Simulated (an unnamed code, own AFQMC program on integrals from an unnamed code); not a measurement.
# Ge2 (triplet): AFQMC on the coupled-cluster ladder at distance Ge1–Ge2 = 2.383 Å, cc-pVDZ

Aim: compute Ge2 (triplet) with auxiliary-field quantum Monte Carlo on the same integrals as coupled cluster, and set the energies side by side.

Computed with the unnamed code, Gaussian basis, and an in-house AFQMC program on its integrals; all values are calculated. Level: cc-pVDZ, frozen cores.

To be run: PBE (unrestricted); r2SCAN (unrestricted); PBE0 (unrestricted); B3LYP (unrestricted); wB97M-V (unrestricted); B2PLYP (unrestricted); CCSD(T) on UHF; CCSDT(Q) on UHF; Phaseless AFQMC, CISD trial on UHF; Phaseless AFQMC, single-determinant trial on UHF; Free-projection AFQMC, CISD trial on UHF.

8 further runs of the same task are left out: 8 that didn't finish.

### 1 What is computed

The geometry derives from a PBE0/def2-TZVP stationary point (not a proven minimum). One bond is set to the value named and the two fragments are kept rigid. No spin-orbit coupling is included. The filled d shell of Ge may be among the frozen orbitals whatever the setting's name suggests; the logs give the count.

2 atoms, charge 0, spin multiplicity 3.

Atoms are counted from 1 here; the program's logs count them from 0.

Bond lengths: Ge1–Ge2 2.383 Å.

Coordinates:

```
Ge    0.00000    0.00000    0.00000
Ge    0.00000    0.00000    2.38310
```

### 2 PBE (unrestricted)

in.yaml

```yaml
crystal:
  periodic: [false, false, false]
  atoms:
    - {symbol: Ge, position_ang: [0.000000, 0.000000, 0.000000]}
    - {symbol: Ge, position_ang: [0.000000, 0.000000, 2.383102]}
basis:
  gaussian: {orbitals: cc-pVDZ}
magnetization: {spin_polarized: true, initial_magnetization: 2}
hamiltonian: {xc: {name: PBE}}
output: {orbitals: {seedname: orbitals}}
```

The run is started by

```sh
> dft run in.yaml --threads 1 --pin off --events-out ev --progress --plain --max-ram 1382MiB
```

Standard output:

```text
Functional definition: PBE
  name "PBE"
  cite "Perdew, Burke & Ernzerhof, Phys. Rev. Lett. 77, 3865 (1996) doi:10.1103/PhysRevLett.77.3865"
  parent pbe
  parameter kappa = 0.804
  parameter beta = 0.06672455060314922
  exchange = pbe_x(kappa = kappa, mu = beta*pi^2/3)
  correlation = pbe_c(beta = beta)
658 factors; integrals over basis functions are off by at most 6.6e-4 eV
mean field evaluation 1: about -113015.8047 eV, gradient 4.7e0 eV
mean field evaluation 2: about -113015.9627 eV, gradient 2.1e0 eV
mean field evaluation 4: about -113016.0085 eV, gradient 3.7e-2 eV
mean field evaluation 8: about -113016.0045 eV, gradient 5.6e-3 eV
mean field evaluation 16: about -113016.0045 eV, gradient 1.8e-6 eV
mean field evaluation 32: about -113015.8266 eV, gradient 1.4e-4 eV
mean field -113016.00449354 eV, -4153.2615601383 hartree, gradient 1.1e-6 eV, S^2 2.002712; 5 other end points of the search recorded, 0 dependent functions left out
reference -113016.00452093 eV, -4153.2615611449 hartree; 33, 31 occupied and 21, 23 virtual orbitals, 658 factors
Total energy: -113016.00452093 eV, -4153.2615611449 hartree
```

Run time: 4.4 s. Hardware: 1 thread of Intel Xeon Platinum 8259CL at 2.50GHz (Skylake/Cascade Lake), shared host.

From the report: ⟨S²⟩ of the determinant 2.003 (pure triplet: 2.00).

### 3 r2SCAN (unrestricted)

Edit in.yaml of step 2 so:

```diff
@@ -8,3 +8,2 @@
 magnetization: {spin_polarized: true, initial_magnetization: 2}
-hamiltonian: {xc: {name: PBE}}
-output: {orbitals: {seedname: orbitals}}
+hamiltonian: {xc: {name: r2SCAN}}
```

Launched as before.

Standard output (excerpt; [...] marks lines left out):

```text
Functional definition: r2SCAN
  name "r2SCAN"
  cite "Furness, Kaplan, Ning, Perdew & Sun, J. Phys. Chem. Lett. 11, 8208 (2020) doi:10.1021/acs.jpclett.0c02405"
  cite "Furness, Kaplan, Ning, Perdew & Sun, J. Phys. Chem. Lett. 11, 9248 (2020) doi:10.1021/acs.jpclett.0c03077"
  parent r2scan
[...]
658 factors; integrals over basis functions are off by at most 6.6e-4 eV
[...]
mean field -113032.24825888 eV, -4153.8585075041 hartree, gradient 1.4e-6 eV, S^2 2.006829; 5 other end points of the search recorded, 0 dependent functions left out
reference -113032.24826814 eV, -4153.8585078446 hartree; 33, 31 occupied and 21, 23 virtual orbitals, 658 factors
Total energy: -113032.24826814 eV, -4153.8585078446 hartree
```

Wall time 9.5 s (1 thread of Intel Xeon Platinum 8259CL at 2.50GHz (Skylake/Cascade Lake), shared host).

From the report: ⟨S²⟩ of the determinant 2.007 (pure triplet: 2.00).

### 4 PBE0 (unrestricted)

Edit in.yaml of step 3 so:

```diff
@@ -8,2 +8,3 @@
 magnetization: {spin_polarized: true, initial_magnetization: 2}
-hamiltonian: {xc: {name: r2SCAN}}
+hamiltonian: {xc: {name: PBE0}}
+output: {orbitals: {seedname: orbitals}}
```

Launched as before.

Standard output:

```text
Functional definition: PBE0
  name "PBE0"
  cite "Adamo & Barone, J. Chem. Phys. 110, 6158 (1999) doi:10.1063/1.478522"
  cite "Perdew, Burke & Ernzerhof, Phys. Rev. Lett. 77, 3865 (1996) doi:10.1103/PhysRevLett.77.3865"
  parent pbe
  parameter a = 0.25
  parameter kappa = 0.804
  parameter beta = 0.06672455060314922
  exchange = (1 - a)*pbe_x(kappa = kappa, mu = beta*pi^2/3) + a*exact_x
  correlation = pbe_c(beta = beta)
658 factors; integrals over basis functions are off by at most 6.6e-4 eV
mean field evaluation 1: about -113018.6289 eV, gradient 3.0e0 eV
mean field evaluation 2: about -113018.7126 eV, gradient 1.1e0 eV
mean field evaluation 4: about -113018.7229 eV, gradient 4.0e-2 eV
mean field evaluation 8: about -113018.7207 eV, gradient 1.1e-3 eV
mean field evaluation 16: about -113018.7207 eV, gradient 1.2e-5 eV
mean field -113018.72065468 eV, -4153.3613772193 hartree, gradient 2.4e-6 eV, S^2 2.003725; 2 other end points of the search recorded, 0 dependent functions left out
reference -113018.72067531 eV, -4153.3613779771 hartree; 33, 31 occupied and 21, 23 virtual orbitals, 658 factors
Total energy: -113018.72067531 eV, -4153.3613779771 hartree
```

Run time: 3.4 s. Hardware: 1 thread of Intel Xeon Platinum 8259CL at 2.50GHz (Skylake/Cascade Lake), shared host.

From the report: ⟨S²⟩ of the determinant 2.004 (pure triplet: 2.00).

### 5 B3LYP (unrestricted)

Edit in.yaml of step 4 so:

```diff
@@ -8,3 +8,2 @@
 magnetization: {spin_polarized: true, initial_magnetization: 2}
-hamiltonian: {xc: {name: PBE0}}
-output: {orbitals: {seedname: orbitals}}
+hamiltonian: {xc: {name: B3LYP}}
```

Same command.

Standard output (excerpt; [...] marks lines left out):

```text
Functional definition: B3LYP
  name "B3LYP"
  cite "Stephens, Devlin, Chabalowski & Frisch, J. Phys. Chem. 98, 11623 (1994) doi:10.1021/j100096a001"
  cite "Becke, Phys. Rev. A 38, 3098 (1988) doi:10.1103/PhysRevA.38.3098"
  cite "Lee, Yang & Parr, Phys. Rev. B 37, 785 (1988) doi:10.1103/PhysRevB.37.785"
  cite "Vosko, Wilk & Nusair, Can. J. Phys. 58, 1200 (1980) doi:10.1139/p80-159"
[...]
658 factors; integrals over basis functions are off by at most 6.6e-4 eV
[...]
mean field -113035.54027839 eV, -4153.9794869898 hartree, gradient 1.7e-6 eV, S^2 2.002129; 5 other end points of the search recorded, 0 dependent functions left out
reference -113035.54046161 eV, -4153.9794937231 hartree; 33, 31 occupied and 21, 23 virtual orbitals, 658 factors
Total energy: -113035.54046161 eV, -4153.9794937231 hartree
```

Run time: 7 s. Hardware: 1 thread of Intel Xeon Platinum 8259CL at 2.50GHz (Skylake/Cascade Lake), shared host.

From the report: ⟨S²⟩ of the determinant 2.002 (pure triplet: 2.00).

### 6 wB97M-V (unrestricted)

Edit in.yaml of step 5 so:

```diff
@@ -8,2 +8,3 @@
 magnetization: {spin_polarized: true, initial_magnetization: 2}
-hamiltonian: {xc: {name: B3LYP}}
+hamiltonian: {xc: {name: wB97M-V}}
+output: {orbitals: {seedname: orbitals}}
```

Launched as before.

Standard output (excerpt; [...] marks lines left out):

```text
Functional definition: wB97M-V
  name "wB97M-V"
  cite "Mardirossian & Head-Gordon, J. Chem. Phys. 144, 214110 (2016) doi:10.1063/1.4952647"
  cite "Becke, J. Chem. Phys. 107, 8554 (1997) doi:10.1063/1.475007"
  cite "Vydrov & Van Voorhis, J. Chem. Phys. 133, 244103 (2010) doi:10.1063/1.3521275"
  # Of w^i u^j: cxij and so on, Table III.
[...]
  gx(w, u) = 1 - cx + cx01*u + cx10*w
  gss(w, u) = css00 + css04*u^4 + css10*w + css20*w^2 + css43*w^4*u^3
  gos(w, u) = cos00 + cos10*w + (cos20 + cos21*u)*w^2 + (cos60 + cos61*u)*w^6
[...]
      + integral(e_c_pw_mod_opposite_spin*gos(b97_w_opposite, b97_u_opposite)) + vv10(b, c)
658 factors; integrals over basis functions are off by at most 6.6e-4 eV
162 factors; integrals over basis functions are off by at most 3.1e-6 eV
[...]
mean field -113026.79286645 eV, -4153.6580255302 hartree, gradient 8.4e-6 eV, S^2 2.002630; 4 other end points of the search recorded, 0 dependent functions left out
reference -113026.79289373 eV, -4153.6580265328 hartree; 33, 31 occupied and 21, 23 virtual orbitals, 658 factors
Total energy: -113026.79289373 eV, -4153.6580265328 hartree
```

Run time: 16 s. Hardware: 1 thread of Intel Xeon Platinum 8259CL at 2.50GHz (Skylake/Cascade Lake), shared host; peak memory 0.29 GiB.

From the report: ⟨S²⟩ of the determinant 2.003 (pure triplet: 2.00).

### 7 B2PLYP (unrestricted)

Edit in.yaml of step 6 so:

```diff
@@ -8,3 +8,3 @@
 magnetization: {spin_polarized: true, initial_magnetization: 2}
-hamiltonian: {xc: {name: wB97M-V}}
-output: {orbitals: {seedname: orbitals}}
+hamiltonian: {xc: {name: B2PLYP}}
+correlation: {electrons: outside_noble_gas}
```

The command is unchanged.

Standard output (excerpt; [...] marks lines left out):

```text
Functional definition: B2PLYP
  name "B2PLYP"
  cite "Grimme, J. Chem. Phys. 124, 034108 (2006) doi:10.1063/1.2148954"
  cite "Becke, Phys. Rev. A 38, 3098 (1988) doi:10.1103/PhysRevA.38.3098"
  cite "Lee, Yang & Parr, Phys. Rev. B 37, 785 (1988) doi:10.1103/PhysRevB.37.785"
[...]
658 factors; integrals over basis functions are off by at most 6.6e-4 eV
[...]
mean field -113009.15041113 eV, -4153.0096772557 hartree, gradient 3.1e-6 eV, S^2 2.004182; 6 other end points of the search recorded, 0 dependent functions left out
28 core orbitals not correlated: weight in the atoms' cores, before any rotation towards them, 0.999 or more for the frozen orbitals, at most 0.000 for the correlated occupied ones
reference -113009.15052821 eV, -4153.0096815584 hartree; 5, 3 occupied and 21, 23 virtual orbitals, 658 factors
second order -4.28185809 eV of doubles, -0.00000000 eV of singles
Total energy: -113010.30662990 eV, -4153.0521675117 hartree
```

Wall time 4.7 s (1 thread of Intel Xeon Platinum 8259CL at 2.50GHz (Skylake/Cascade Lake), shared host).

From the report: ⟨S²⟩ of the determinant 2.004 (pure triplet: 2.00).

### 8 CCSD(T) on UHF

Edit in.yaml of step 7 so:

```diff
@@ -8,3 +8,2 @@
 magnetization: {spin_polarized: true, initial_magnetization: 2}
-hamiltonian: {xc: {name: B2PLYP}}
-correlation: {electrons: outside_noble_gas}
+correlation: {method: ccsd_t, electrons: outside_noble_gas, hamiltonian_folder: ham}
```

The command is unchanged.

Standard output (excerpt; [...] marks lines left out):

```text
Functional definition: HF
  name "HF"
  cite "Fock, Z. Phys. 61, 126 (1930) doi:10.1007/BF01340294"
  parent pbe
[...]
658 factors; integrals over basis functions are off by at most 6.6e-4 eV
[...]
mean field -112944.38513493 eV, -4150.6295972547 hartree, gradient 9.7e-7 eV, S^2 2.010879; 22 other end points of the search recorded, 0 dependent functions left out
determinant -112944.38513493 eV, -4150.6295972547 hartree, with singles and doubles -112948.36964807 eV, -4150.7760254120 hartree
determinant -112944.11292284 eV, -4150.6195936449 hartree, with singles and doubles -112948.14185780 eV, -4150.7676542739 hartree
determinant -112943.79236480 eV, -4150.6078133542 hartree, with singles and doubles -112948.19598994 eV, -4150.7696435933 hartree
determinant -112943.06901465 eV, -4150.5812307267 hartree, with singles and doubles -112946.55759262 eV, -4150.7094336024 hartree
[...]
determinant -112941.03425290 eV, -4150.5064546115 hartree, with singles and doubles -112946.20076815 eV, -4150.6963205451 hartree
determinant -112944.38513493 eV, -4150.6295972547 hartree, with singles and doubles -112948.36957366 eV, -4150.7760226772 hartree
determinant -112944.11292284 eV, -4150.6195936449 hartree, with singles and doubles -112948.16275235 eV, -4150.7684221345 hartree
determinant -112943.79236480 eV, -4150.6078133542 hartree, with singles and doubles -112948.19592994 eV, -4150.7696413884 hartree
28 core orbitals not correlated: weight in the atoms' cores, before any rotation towards them, 1.000 or more for the frozen orbitals, at most 0.000 for the correlated occupied ones
reference -112944.38513493 eV, -4150.6295972547 hartree; 5, 3 occupied and 21, 23 virtual orbitals, 658 factors
second order -3.22200569 eV of doubles, -0.00000000 eV of singles
cycle   1  -3.98444381 eV  change   -5.1e-6 eV  update   1.7e-6
perturbative correction -0.17432208 eV, -0.0064062182 hartree
Total energy: -112948.54390081 eV, -4150.7824290821 hartree
```

It took 27 s on 1 thread of Intel Xeon Platinum 8259CL at 2.50GHz (Skylake/Cascade Lake), shared host.

From the report: ⟨S²⟩ of the determinant 2.011 (pure triplet: 2.00); correlation -4.1588 eV; T1 0.016; largest double amplitude 0.10.

This run also writes the integrals to the folder ham.

[end of part 1 of 2]
